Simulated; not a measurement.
# Fe2Ni: one candidate of a structure search

The task: take a trial cell of Fe2Ni to zero force and stress.

Method: DFT PBE, scalar-relativistic, plane waves, PAW.

### Step 1. The starting structure

The structure is cubic, space group Fd-3m (No. 227). The conventional cell has a = 6.528 Å, b = 6.528 Å, c = 6.528 Å, α = 90.00°, β = 90.00°, γ = 90.00°. Fe (site symmetry -3m) has 6 Fe at 2.31 Å as nearest neighbours. Ni (site symmetry -43m) has 12 Fe at 2.71 Å and 4 Ni at 2.83 Å as nearest neighbours.

As a file:

```xyz
6
Lattice="0.0000 3.2641 3.2641 3.2641 0.0000 3.2641 3.2641 3.2641 0.0000" Properties=species:S:1:pos:R:3 pbc="T T T"
Fe    2.4481    2.4481    4.0802
Fe    2.4481    4.0802    2.4481
Fe    4.0802    2.4481    2.4481
Fe    4.0802    4.0802    4.0802
Ni    1.6321    1.6321    1.6321
Ni    0.0000    0.0000    0.0000
```

The start is a polymorph listed in a database, not an invented cell.

### Step 2. The guess as it stands, on a coarse mesh

File input.yaml:

```yaml
crystal:
  lattice:
    - [0.0, 3.26414299, 3.26414299]
    - [3.26414299, 0.0, 3.26414299]
    - [3.26414299, 3.26414299, 0.0]
  atoms:
    - { symbol: Fe, position: [0.625, 0.625, 0.125], spin: 4.0 }
    - { symbol: Fe, position: [0.625, 0.125, 0.625], spin: 4.0 }
    - { symbol: Fe, position: [0.125, 0.625, 0.625], spin: 4.0 }
    - { symbol: Fe, position: [0.625, 0.625, 0.625], spin: 4.0 }
    - { symbol: Ni, position: [0.25, 0.25, 0.25], spin: 2.0 }
    - { symbol: Ni, position: [0.0, 0.0, 0.0], spin: 2.0 }
basis:
  ecutwfc: 420
kpoints:
  mp_grid: { grid: [4, 4, 4] }
hamiltonian:
  xc: pbe
scf:
  occupations: { method: gaussian, width: 0.1 }
  lower_state_search: "off"
output:
  forces: true
  stress: true
  eigenvalues: true
  populations: true
magnetization:
  spin_polarized: true
```

Launch:

```bash
> dft run input.yaml --threads 1 --pin off --max-ram 2560MiB --backend cpu --events-out ev --progress --plain --runs-dir out
```

The program printed, cut to the lines that bear on the results:

```text
[...]
SCF converged after 16 iterations
Magnetization: 9.8763 μB (54.9382 up, 45.0618 down)
Absolute magnetization: 10.5171 μB (∫|ρ↑−ρ↓|, with the PAW one-centre terms)
Spin contamination: 0.1693 ħ² per cell (⟨S²⟩ above its minimum at these occupations)
Per-site moments (μB) at R_I (Å): [(2.1167691343104735, 0.9520902777340073), (2.116769134310472, 0.9520902777340073), (2.116769134310473, 0.9520902777340073), (2.116769134310471, 0.9520902777340073), (0.7172941977282472, 1.1164248108645634), (0.7172941977282477, 1.1164248108645634)]
Free energy (F): -29600.120050 eV
[...]
E sigma→0 (E₀):  -29600.094722 eV
Entropy (-TS):   -0.050656 eV (-8.443 meV/atom)
Fermi energy:    17.851350 eV
[...]
--- Forces (eV/Å), atoms counted from 1 ---
  atom   1  Fe     0.00000000    -0.00000000     0.00000000
  atom   2  Fe     0.00000000     0.00000000    -0.00000000
  atom   3  Fe     0.00000000    -0.00000000     0.00000000
  atom   4  Fe     0.00000000    -0.00000000     0.00000000
  atom   5  Ni     0.00000000    -0.00000000     0.00000000
  atom   6  Ni     0.00000000     0.00000000     0.00000000
[...]
--- Stress (GPa, compression-positive) ---
        3.158433       0.000000       0.000000
        0.000000       3.158433      -0.000000
       -0.000000       0.000000       3.158433
  P = ⅓ Tr σ = 3.1584 GPa (31.584 kbar)
--- Band table (eV; the first three rows and the last of 16) ---
[...]
--- Löwdin populations: 6 sites ---
  site symbol       q [e]    m [muB]
     0     Fe     15.8582     2.1976
     1     Fe     15.8582     2.1976
     2     Fe     15.8582     2.1976
     3     Fe     15.8582     2.1976
     4     Ni     17.6961     0.6805
     5     Ni     17.6961     0.6805
  spilling = 0.011752 (of n_electrons = 100.000000)
```

Wall time 11 s (1 thread of Intel Xeon at 2.70GHz, shared host); peak memory 0.42 GiB.

Per atom:

```
atom  moment in the atom's sphere (μB)  Löwdin electrons
 Fe1                              2.12             15.86
 Fe2                              2.12             15.86
 Fe3                              2.12             15.86
 Fe4                              2.12             15.86
 Ni5                              0.72             17.70
 Ni6                              0.72             17.70
```

The Löwdin counts miss 1.18 of the 100 electrons, which the atomic orbitals do not span, so they are no charges.

From the probe: pressure 3.2 GPa, largest force 0.00 eV/Å, gap on this mesh none (metal). The relaxation goes to the converged mesh at once.

### Step 3. Full relaxation

File input.yaml:

```yaml
crystal:
  lattice:
    - [0.0, 3.26414299, 3.26414299]
    - [3.26414299, 0.0, 3.26414299]
    - [3.26414299, 3.26414299, 0.0]
  atoms:
    - { symbol: Fe, position: [0.625, 0.625, 0.125], spin: 2.33 }
    - { symbol: Fe, position: [0.625, 0.125, 0.625], spin: 2.33 }
    - { symbol: Fe, position: [0.125, 0.625, 0.625], spin: 2.33 }
    - { symbol: Fe, position: [0.625, 0.625, 0.625], spin: 2.33 }
    - { symbol: Ni, position: [0.25, 0.25, 0.25], spin: 0.79 }
    - { symbol: Ni, position: [0.0, 0.0, 0.0], spin: 0.79 }
basis:
  ecutwfc: 420
kpoints:
  mp_grid: { grid: [10, 10, 10] }
hamiltonian:
  xc: pbe
scf:
  occupations: { method: gaussian, width: 0.1 }
output:
  forces: true
  stress: true
  eigenvalues: true
  populations: true
  write_density: true
  write_potential: true
  elf: true
  volumetric_format: npy
magnetization:
  spin_polarized: true
relax:
  adjacent_minimum: "off"
  f_tol: 0.01
  max_steps: 80
  cell: { stress_tol: 0.05 }
```

Launch:

```bash
> dft run input.yaml --threads 1 --pin off --max-ram 2560MiB --backend cpu --events-out ev --progress --plain --runs-dir out
```

The program printed:

```text
Warning: RAYON_NUM_THREADS=1 ignored (pool sized by the plan → 1); use --threads N
Engine: dft, x86_64-unknown-linux-gnu
Pseudopotentials: kind: paw
Pseudopotential: Fe, paw, valence charge 16, recommended cutoff 420 eV (normal), Fe.paw
Pseudopotential: Ni, paw, valence charge 18, recommended cutoff 420 eV (normal), Ni.paw
Functional definition: PBE
  parameter kappa = 0.804
  parameter beta = 0.06672455060314922
  exchange = pbe_x(kappa = kappa, mu = beta*pi^2/3)
  correlation = pbe_c(beta = beta)
Crystal: 6 atoms, lattice volume = 69.556 Å³
Basis set: ecut = 420 eV, 1363 PW (Γ), exchange–correlation on 64×64×64 points (8 copies of the dense FFT grid, shifted against one another)
Bands: 67, of which v1, the nominal top of the filled ones, is band 50 counted from 1 (49 counted from 0)
Symmetry: 48 space group operations
Space group: Fd-3m (ITA 227), of the structure as read, at distance tolerance 4.1e-5 Å
Magnetic group: BNS 227.128 (UNI 1630), of the structure as read, at distance tolerance 4.1e-5 Å
k-points: 47 of 1000
Non-local potential: Fe, projectors of the file, l = 0: 3, l = 1: 2, l = 2: 3, l = 3: 1
Non-local potential: Ni, projectors of the file, l = 0: 3, l = 1: 2, l = 2: 3, l = 3: 1
PAW form: soft (Blöchl's): semilocal exchange-correlation on the pseudo side does not see the compensation charge
PAW one-centre angular grid: Fe, 590 points (default); XC on 64 Gauss nodes
PAW one-centre angular grid: Ni, 590 points (default); XC on 64 Gauss nodes
Initial density: superposition of atomic densities (chi_scale 0.1, normalization cell)
Starting moments: Σ|m| = 10.9 μB on 6 of 6 sites
Initial wavefunctions: pseudopotential atomic-orbital guess
Functional: x = pbe(κ = 0.804, μ = 0.2195149727645171), c = pbe(β = 0.06672455060314922)
SCF iter   1: F=—  HF=-29597.556065 eV  |F-HF|=—  |Δ(HF+E_count)|=         —  Δρ=7.59e-2 (↑4.34e-2 ↓7.59e-2)  dr2=5.31e0  dr2_m=6.49e-1  M=10.066 μB ∫|m|=10.369 μB  β_m=0.30  ethr=3.10e-3  ⟨swp⟩=5.4  Hψ=19792  notcnv=0  defer=91
Mixer restart at iter 1: flushing history
preconditioner: auto → Kerker (q_TF=auto, 2.898 Å⁻¹)  [metal: Δε(μ)=0.009 eV  Ē_g=7.597 eV  σ=0.100 eV  W_gap=0.05  n_scr=26 (ndim 8)  ℏωp=32.1 eV  f_vac=0.000  D(μ)=5.27/eV (n_scr^D=58)]
spin=Collinear: Kerker preconditioning applied to the charge; magnetization (m = ρ↑ − ρ↓) channel mixes plain (no charge-response kernel on spin).
SCF iter   2: F=—  HF=-29596.414906 eV  |F-HF|=—  |Δ(HF+E_count)|=    1.14e0  Δρ=3.80e-2 (↑2.36e-2 ↓3.80e-2)  dr2=9.72e-1  dr2_m=3.74e-1  M=10.058 μB ∫|m|=10.457 μB  β_m=0.39  ethr=3.10e-3  ⟨swp⟩=3.1  Hψ=10258  notcnv=0  defer=621
SCF iter   3: F=—  HF=-29598.550709 eV  |F-HF|=—  |Δ(HF+E_count)|=    2.14e0  Δρ=1.85e-2 (↑1.72e-2 ↓1.85e-2)  dr2=5.05e-1  dr2_m=1.35e-1  M=10.018 μB ∫|m|=10.529 μB  β_m=0.59  ethr=9.72e-4  ⟨swp⟩=2.4  Hψ=9268  notcnv=0  defer=619
SCF iter   4: F=—  HF=-29600.022815 eV  |F-HF|=—  |Δ(HF+E_count)|=    1.47e0  Δρ=1.80e-2 (↑1.80e-2 ↓1.63e-2)  dr2=4.79e-1  dr2_m=1.35e-2  M=9.898 μB ∫|m|=10.501 μB  β_m=0.63  ethr=5.05e-4  ⟨swp⟩=2.8  Hψ=10630  notcnv=0  defer=617
SCF iter   5: F=—  HF=-29600.350355 eV  |F-HF|=—  |Δ(HF+E_count)|=   3.28e-1  Δρ=7.38e-3 (↑7.38e-3 ↓6.80e-3)  dr2=1.53e-1  dr2_m=9.34e-4  M=9.858 μB ∫|m|=10.514 μB  β_m=0.74  ethr=4.79e-4  ⟨swp⟩=2.3  Hψ=9592  notcnv=0  defer=616
SCF iter   6: F=—  HF=-29600.347522 eV  |F-HF|=—  |Δ(HF+E_count)|=         —  Δρ=4.50e-3 (↑3.73e-3 ↓4.50e-3)  dr2=1.48e-2  dr2_m=5.58e-3  M=9.751 μB ∫|m|=10.411 μB  β_m=0.74  ethr=1.53e-4  ⟨swp⟩=2.0  Hψ=9581  notcnv=0  defer=616
Mixer restart at iter 6: flushing history
SCF iter   7: F=—  HF=-29600.353729 eV  |F-HF|=—  |Δ(HF+E_count)|=   6.21e-3  Δρ=2.72e-3 (↑2.72e-3 ↓1.35e-3)  dr2=5.03e-3  dr2_m=4.23e-4  M=9.776 μB ∫|m|=10.436 μB  β_m=0.70  ethr=1.48e-5  ⟨swp⟩=2.1  Hψ=10438  notcnv=0  defer=621
SCF iter   8: F=—  HF=-29600.352207 eV  |F-HF|=—  |Δ(HF+E_count)|=   1.52e-3  Δρ=3.30e-3 (↑1.36e-3 ↓3.30e-3)  dr2=1.06e-2  dr2_m=1.06e-3  M=9.751 μB ∫|m|=10.407 μB  β_m=0.62  ethr=5.03e-6  ⟨swp⟩=2.0  Hψ=12423  notcnv=0  defer=616
SCF iter   9: F=—  HF=-29600.351482 eV  |F-HF|=—  |Δ(HF+E_count)|=   7.25e-4  Δρ=5.13e-4 (↑4.86e-4 ↓5.13e-4)  dr2=3.15e-4  dr2_m=9.43e-7  M=9.762 μB ∫|m|=10.418 μB  β_m=0.57  ethr=5.03e-6  ⟨swp⟩=2.0  Hψ=10422  notcnv=0  defer=617
SCF iter  10: F=—  HF=-29600.351404 eV  |F-HF|=—  |Δ(HF+E_count)|=   7.84e-5  Δρ=2.75e-4 (↑2.75e-4 ↓1.78e-4)  dr2=4.33e-5  dr2_m=8.46e-6  M=9.764 μB ∫|m|=10.420 μB  β_m=0.76  ethr=3.15e-7  ⟨swp⟩=2.0  Hψ=9632  notcnv=0  defer=617
SCF iter  11: F=—  HF=-29600.351448 eV  |F-HF|=—  |Δ(HF+E_count)|=   4.41e-5  Δρ=2.10e-4 (↑8.75e-5 ↓2.10e-4)  dr2=3.71e-5  dr2_m=3.20e-6  M=9.765 μB ∫|m|=10.421 μB  β_m=0.88  ethr=4.33e-8  ⟨swp⟩=2.1  Hψ=9251  notcnv=0  defer=617
SCF iter  12: F=—  HF=-29600.351451 eV  |F-HF|=—  |Δ(HF+E_count)|=   2.74e-6  Δρ=7.28e-5 (↑3.62e-5 ↓7.28e-5)  dr2=5.48e-6  dr2_m=2.51e-7  M=9.764 μB ∫|m|=10.420 μB  β_m=0.92  ethr=3.71e-8  ⟨swp⟩=1.7  Hψ=7174  notcnv=0  defer=617
SCF iter  13: F=—  HF=-29600.351450 eV  |F-HF|=—  |Δ(HF+E_count)|=   7.86e-7  Δρ=1.96e-5 (↑5.80e-6 ↓1.96e-5)  dr2=2.67e-7  dr2_m=4.83e-8  M=9.764 μB ∫|m|=10.420 μB  β_m=0.96  ethr=5.48e-9  ⟨swp⟩=2.0  Hψ=7662  notcnv=0  defer=617
SCF iter  14: F=—  HF=-29600.351450 eV  |F-HF|=—  |Δ(HF+E_count)|=   1.54e-8  Δρ=3.35e-6 (↑2.41e-6 ↓3.35e-6)  dr2=1.49e-8  dr2_m=2.40e-10  M=9.764 μB ∫|m|=10.420 μB  β_m=0.95  ethr=2.67e-10  ⟨swp⟩=1.7  Hψ=7063  notcnv=0  defer=617
SCF iter  15: F=-29600.351450 eV  HF=-29600.351450 eV  |F-HF|=1.82e-10  |Δ(HF+E_count)|=   3.73e-9  Δρ=8.77e-7 (↑2.83e-7 ↓8.77e-7)  dr2=4.37e-10  dr2_m=1.52e-10  M=9.764 μB ∫|m|=10.420 μB  ethr=1.49e-11  ⟨swp⟩=11.3  Hψ=41615  notcnv=0
SCF 1 converged in 15 iterations: F = -29600.351450 eV  dr2 = 4.37e-10
relax step   1: F+E_penalty+E_count = -29600.35144973 eV  Δ(F+E_penalty+E_count) = +0.000e0 eV  max|allowed force component| = 3.662e-18 eV/Å  Δτ_max = 0.0000 Å  P = +1.959 GPa  Ω = 69.556 Å³  (15 SCF iters, dr2 threshold 1.00e-7 eV, accepted)
[... 18 lines left out ...]
relax step   2: F+E_penalty+E_count = -29600.35487136 eV  Δ(F+E_penalty+E_count) = -3.422e-3 eV  max|allowed force component| = 5.686e-18 eV/Å  Δτ_max = 0.0000 Å  P = +0.852 GPa  Ω = 69.973 Å³  energy of the carried Pulay correction = -2.280e-4 eV  (10 SCF iters, dr2 threshold 6.00e-7 eV, accepted)
[... 14 lines left out ...]
relax step   3: F+E_penalty+E_count = -29600.35556524 eV  Δ(F+E_penalty+E_count) = -6.939e-4 eV  max|allowed force component| = 1.773e-17 eV/Å  Δτ_max = 0.0000 Å  P = +0.014 GPa  Ω = 70.297 Å³  energy of the carried Pulay correction = -4.043e-4 eV  (9 SCF iters, dr2 threshold 6.00e-7 eV, accepted)
[... 15 lines left out ...]
relax step   4: F+E_penalty+E_count = -29600.35595416 eV  Δ(F+E_penalty+E_count) = -3.889e-4 eV  max|allowed force component| = 1.619e-17 eV/Å  Δτ_max = 0.0000 Å  P = +0.013 GPa  Ω = 70.297 Å³  stress off target by 1.25e-2 GPa  SCF on the basis re-selected at this cell (its energy is not comparable with the rows above)  (10 SCF iters)
basis re-selected at this cell: Δ(F+E_penalty+E_count) = -3.889e-4 eV, ΔP = -0.002 GPa vs the last step (what re-selecting the basis moved, of the pressure what is left beyond the Pulay correction that the steps carried, after the strain that the cell walked since its last selection, with what the two solves' SCF thresholds leave and, on support functions, any second-order correction that the steps lacked; it is no measure of the basis error at this ecutwfc). This SCF's stress stands 1.25e-2 GPa from its target on what of the cell is left free (relax.cell.stress_tol is 5.00e-2 GPa) and its largest allowed force component is 1.62e-17 eV/Å (relax.f_tol is 1.00e-2 eV/Å): within both
SCF converged after 10 iterations
Magnetization: 9.8196 μB (54.9098 up, 45.0902 down)
Absolute magnetization: 10.4948 μB (∫|ρ↑−ρ↓|, with the PAW one-centre terms)
Spin contamination: 0.1651 ħ² per cell (⟨S²⟩ above its minimum at these occupations)
Per-site moments (μB) at R_I (Å): [(2.0883693951884554, 0.9554587606849082), (2.0883693951884545, 0.9554587606849082), (2.0883693951884554, 0.9554587606849082), (2.088369395188456, 0.9554587606849082), (0.7613705658262218, 1.120374707244464), (0.7613705658262216, 1.120374707244464)]
Free energy (F): -29600.355954 eV
Harris-Foulkes:  -29600.355954 eV  (|F-HF|=1.46e-11)
Internal energy: -29600.335628 eV  (E = F + TS)
E sigma→0 (E₀):  -29600.345791 eV
Entropy (-TS):   -0.020326 eV (-3.388 meV/atom)
Fermi energy:    17.591321 eV
--- Per-component energies (eV) ---
  E_band       = -1507.179557
  E_kinetic    = 1970.695284
  E_local      = -15782.302636  (includes V_loc(G=0)·N_el)
  E_nonlocal   = 2148.176367
  E_hartree    = 6617.810005
  E_xc         = -640.236545
  E_vxc        = -824.652689  (∫ρ·V_xc dr)
  E_paw        = -8729.318518  (= ΣΔE_a)
  E_vpaw       = -2254.720663  (= ΣTr[D̂ρ^β])
  E_aug_tail   = 0.004780  (compensation charges beyond the density's cutoff)
  E_ewald      = -15185.164367
  E_smearing   = -0.020326  (= −TS)
  E_closure    = 0.000000  (closes the sum)
  Σ components = -29600.355954   (vs F -29600.355954, Δ=0.00e0)
--- Forces (eV/Å), atoms counted from 1 ---
  atom   1  Fe     0.00000000    -0.00000000     0.00000000
  atom   2  Fe     0.00000000    -0.00000000    -0.00000000
  atom   3  Fe     0.00000000    -0.00000000    -0.00000000
  atom   4  Fe     0.00000000    -0.00000000    -0.00000000
  atom   5  Ni    -0.00000000    -0.00000000    -0.00000000
  atom   6  Ni     0.00000000     0.00000000     0.00000000
  max |Σ_I F_I| component: 5.20e-18 eV/Å
--- Stress (GPa, compression-positive) ---
        0.012501       0.000000       0.000000
        0.000000       0.012501       0.000000
        0.000000       0.000000       0.012501
  P = ⅓ Tr σ = 0.0125 GPa (0.125 kbar)
--- Band table (eV; the first three rows and the last of 94) ---
  k-point 0 ↑: bands = ["-86.0564", "-86.0532", "-70.6462", "-70.5073", "-70.5073", "-70.5073", "-46.4364", "-46.4364", "-46.4364", "-46.4232", "-46.4232", "-46.4232", "-37.0173", "-36.8332", "-36.8332", "-36.8332", "-36.7695", "-36.7695", "-36.5008", "-36.5008", "-36.5008", "-36.2296", "-36.2296", "-36.2296", "8.9787", "11.6441", "12.9785", "12.9785", "12.9785", "13.4963", "13.4963", "13.4963", "14.1066", "14.1066", "14.9059", "14.9059", "15.2716", "15.2716", "15.2716", "15.5215", "15.5215", "15.5215", "15.7670", "15.7670", "16.3314", "16.3314", "16.3314", "16.9192", "16.9192", "16.9192", "16.9475", "16.9475", "18.3520", "18.3520", "18.3520", "19.2050", "20.3618", "20.3618", "20.3618", "24.1251", "24.1251", "24.1251", "24.7332", "24.8792", "24.8792", "24.9852", "28.0529"]
[... 3 lines left out ...]
--- Relaxed structure (3 steps of the walk, 3 accepted, 1 SCFs on fresh bases) ---
  F+E_penalty+E_count = -29600.35595416 eV   max|allowed force component| = 1.619e-17 eV/Å   (the final SCF, on the basis selected at the relaxed cell)
  cell:  # Å, volume = 70.2974 Å³
    - [-2.165533113980626e-34, 3.27569148520918, 3.27569148520918]
    - [3.27569148520918, -2.229225264391821e-34, 3.27569148520918]
    - [3.27569148520918, 3.27569148520918, -1.8470723619246515e-34]
  atoms:
    - { symbol: Fe, position: [0.625, 0.625, 0.125] }
    - { symbol: Fe, position: [0.625, 0.125, 0.625] }
    - { symbol: Fe, position: [0.125, 0.625, 0.625] }
    - { symbol: Fe, position: [0.625, 0.625, 0.625] }
    - { symbol: Ni, position: [0.25, 0.25, 0.25] }
    - { symbol: Ni, position: [-3.1935345125945656e-35, -1.1255017405722106e-34, 6.450970926137792e-35] }
--- Löwdin populations: 6 sites ---
  site symbol       q [e]    m [muB]
     0     Fe     15.8562     2.1648
     1     Fe     15.8562     2.1648
     2     Fe     15.8562     2.1648
     3     Fe     15.8562     2.1648
     4     Ni     17.7005     0.7282
     5     Ni     17.7005     0.7282
  spilling = 0.011743 (of n_electrons = 100.000000)
```

Run time: 3.1 min. Hardware: 1 thread of Intel Xeon at 2.70GHz, shared host; peak memory 0.68 GiB.

Step by step:

| step | E - E(step 1) (eV/cell) | largest force component (eV/Å) | pressure (GPa) | volume (Å³) |
| --- | --- | --- | --- | --- |
| 1 | 0.0000 | 0.0000 | 1.96 | 69.56 |
| 2 | -0.0034 | 0.0000 | 0.85 | 69.97 |
| 3 | -0.0041 | 0.0000 | 0.01 | 70.30 |
| 4 | -0.0045 | 0.0000 | 0.01 | 70.30 |

Step 1 is the start. Step 4 repeats the geometry before it on a plane-wave basis chosen anew for that cell, so its energy need not be comparable with the rows above.

Lengths and angles in the start's conventional setting:

|  | before | after | change |
| --- | --- | --- | --- |
| a (Å) | 6.528 | 6.551 | +0.4 % |
| b (Å) | 6.528 | 6.551 | +0.4 % |
| c (Å) | 6.528 | 6.551 | +0.4 % |
| volume (Å³/atom) | 11.59 | 11.72 | +1.1 % |
| shortest distance (Å) | 2.308 | 2.316 | +0.4 % |
| space group (0.01 Å) | Fd-3m | Fd-3m | same |

The run keeps the 48 symmetry operations of the start, so it could not have lowered the symmetry.

Per atom:

```
atom  moment in the atom's sphere (μB)  Löwdin electrons
 Fe1                              2.09             15.86
 Fe2                              2.09             15.86
 Fe3                              2.09             15.86
 Fe4                              2.09             15.86
 Ni5                              0.76             17.70
 Ni6                              0.76             17.70
```

The Löwdin counts miss 1.17 of the 100 electrons, which the atomic orbitals do not span, so they are no charges.

Axes a, b and c in the maps are those of this run's conventional cell (a, b, c = 6.551, 6.551, 6.551 Å).

Density in a lattice plane of the grid's cell (edges 6.55 and 6.55 Å, at 0.125 of the third edge), which holds Fe.

Ten even steps from ' ' (0.19 e/Å³) to '@' (26.83 e/Å³):
```
                ..::::                          
              ..**@@**..                        
              ..**@@**..                        
                ..::..                          
                                                
    ..::..                                      
  ..**@@**..                                    
  ..**@@**..                                    
    ..::..                                      
                                                
                                        ..::::  
                                      ..**@@**..
                                      ..**@@**..
                                        ..::..  
                                                
                            ..::..              
                          ..**@@**..            
                          ..**@@**..            
                            ..::..              
                                                
```
Columns run along the first of these edges and rows up along the second, over one cell in 24 and 20 even steps from the bottom left corner. Atoms in the plane (fractional): Fe at (0.38, 0.88), Fe at (0.88, 0.38), Fe at (0.12, 0.62), Fe at (0.62, 0.12).

ELF in the same plane.

Values, 12 rows by 12 columns:
```
0.17 0.22 0.32 0.19 0.66 0.66 0.20 0.34 0.32 0.28 0.25 0.16
0.28 0.32 0.34 0.21 0.65 0.66 0.17 0.32 0.23 0.17 0.16 0.25
0.19 0.19 0.21 0.24 0.21 0.19 0.19 0.28 0.17 0.20 0.17 0.28
0.17 0.66 0.65 0.21 0.34 0.32 0.28 0.25 0.16 0.17 0.23 0.32
0.19 0.66 0.66 0.19 0.32 0.22 0.17 0.16 0.25 0.28 0.32 0.34
0.25 0.19 0.17 0.19 0.28 0.17 0.21 0.17 0.28 0.19 0.17 0.20
0.20 0.34 0.32 0.28 0.25 0.16 0.17 0.22 0.32 0.19 0.66 0.66
0.17 0.32 0.23 0.17 0.16 0.25 0.28 0.32 0.34 0.21 0.65 0.66
0.19 0.28 0.17 0.20 0.17 0.28 0.19 0.19 0.21 0.24 0.21 0.19
0.28 0.25 0.16 0.17 0.23 0.32 0.17 0.66 0.65 0.21 0.34 0.32
0.17 0.16 0.25 0.28 0.32 0.34 0.19 0.66 0.66 0.19 0.32 0.22
0.21 0.17 0.28 0.19 0.17 0.20 0.25 0.19 0.17 0.19 0.28 0.17
```
Columns run along the first of these edges and rows up along the second, over one cell in 12 and 12 even steps from the bottom left corner. Atoms in the plane (fractional): Fe at (0.38, 0.88), Fe at (0.88, 0.38), Fe at (0.12, 0.62), Fe at (0.62, 0.12).

Both are smooth fields of the valence electrons: close to the nuclei they are not physical.

Spin density (up less down) in a lattice plane of the grid's cell (edges 6.55 and 6.55 Å, at 0.125 of the third edge), which holds Fe.

Ten even steps from ' ' (-0.02 e/Å³) to '@' (4.14 e/Å³):
```
                ::::..                          
              ::**@@++..                        
              ..++@@**::                        
                ..--::                          
                                                
    ::--..                                      
  ::**@@++..                                    
  ..++@@**::                                    
    ..--::                                      
                                                
                                        ::::..  
                                      ::**@@++..
                                      ..++@@**::
                                        ..--::  
                                                
                            ::--..              
                          ::**@@++..            
                          ..++@@**::            
                            ..--::              
                                                
```
Columns run along the first of these edges and rows up along the second, over one cell in 24 and 20 even steps from the bottom left corner. Atoms in the plane (fractional): Fe at (0.38, 0.88), Fe at (0.88, 0.38), Fe at (0.12, 0.62), Fe at (0.62, 0.12).

Outside the cores ELF peaks at 0.45 between the atoms, 1.4 Å from Fe.

(Continued in part 2 of 2.)
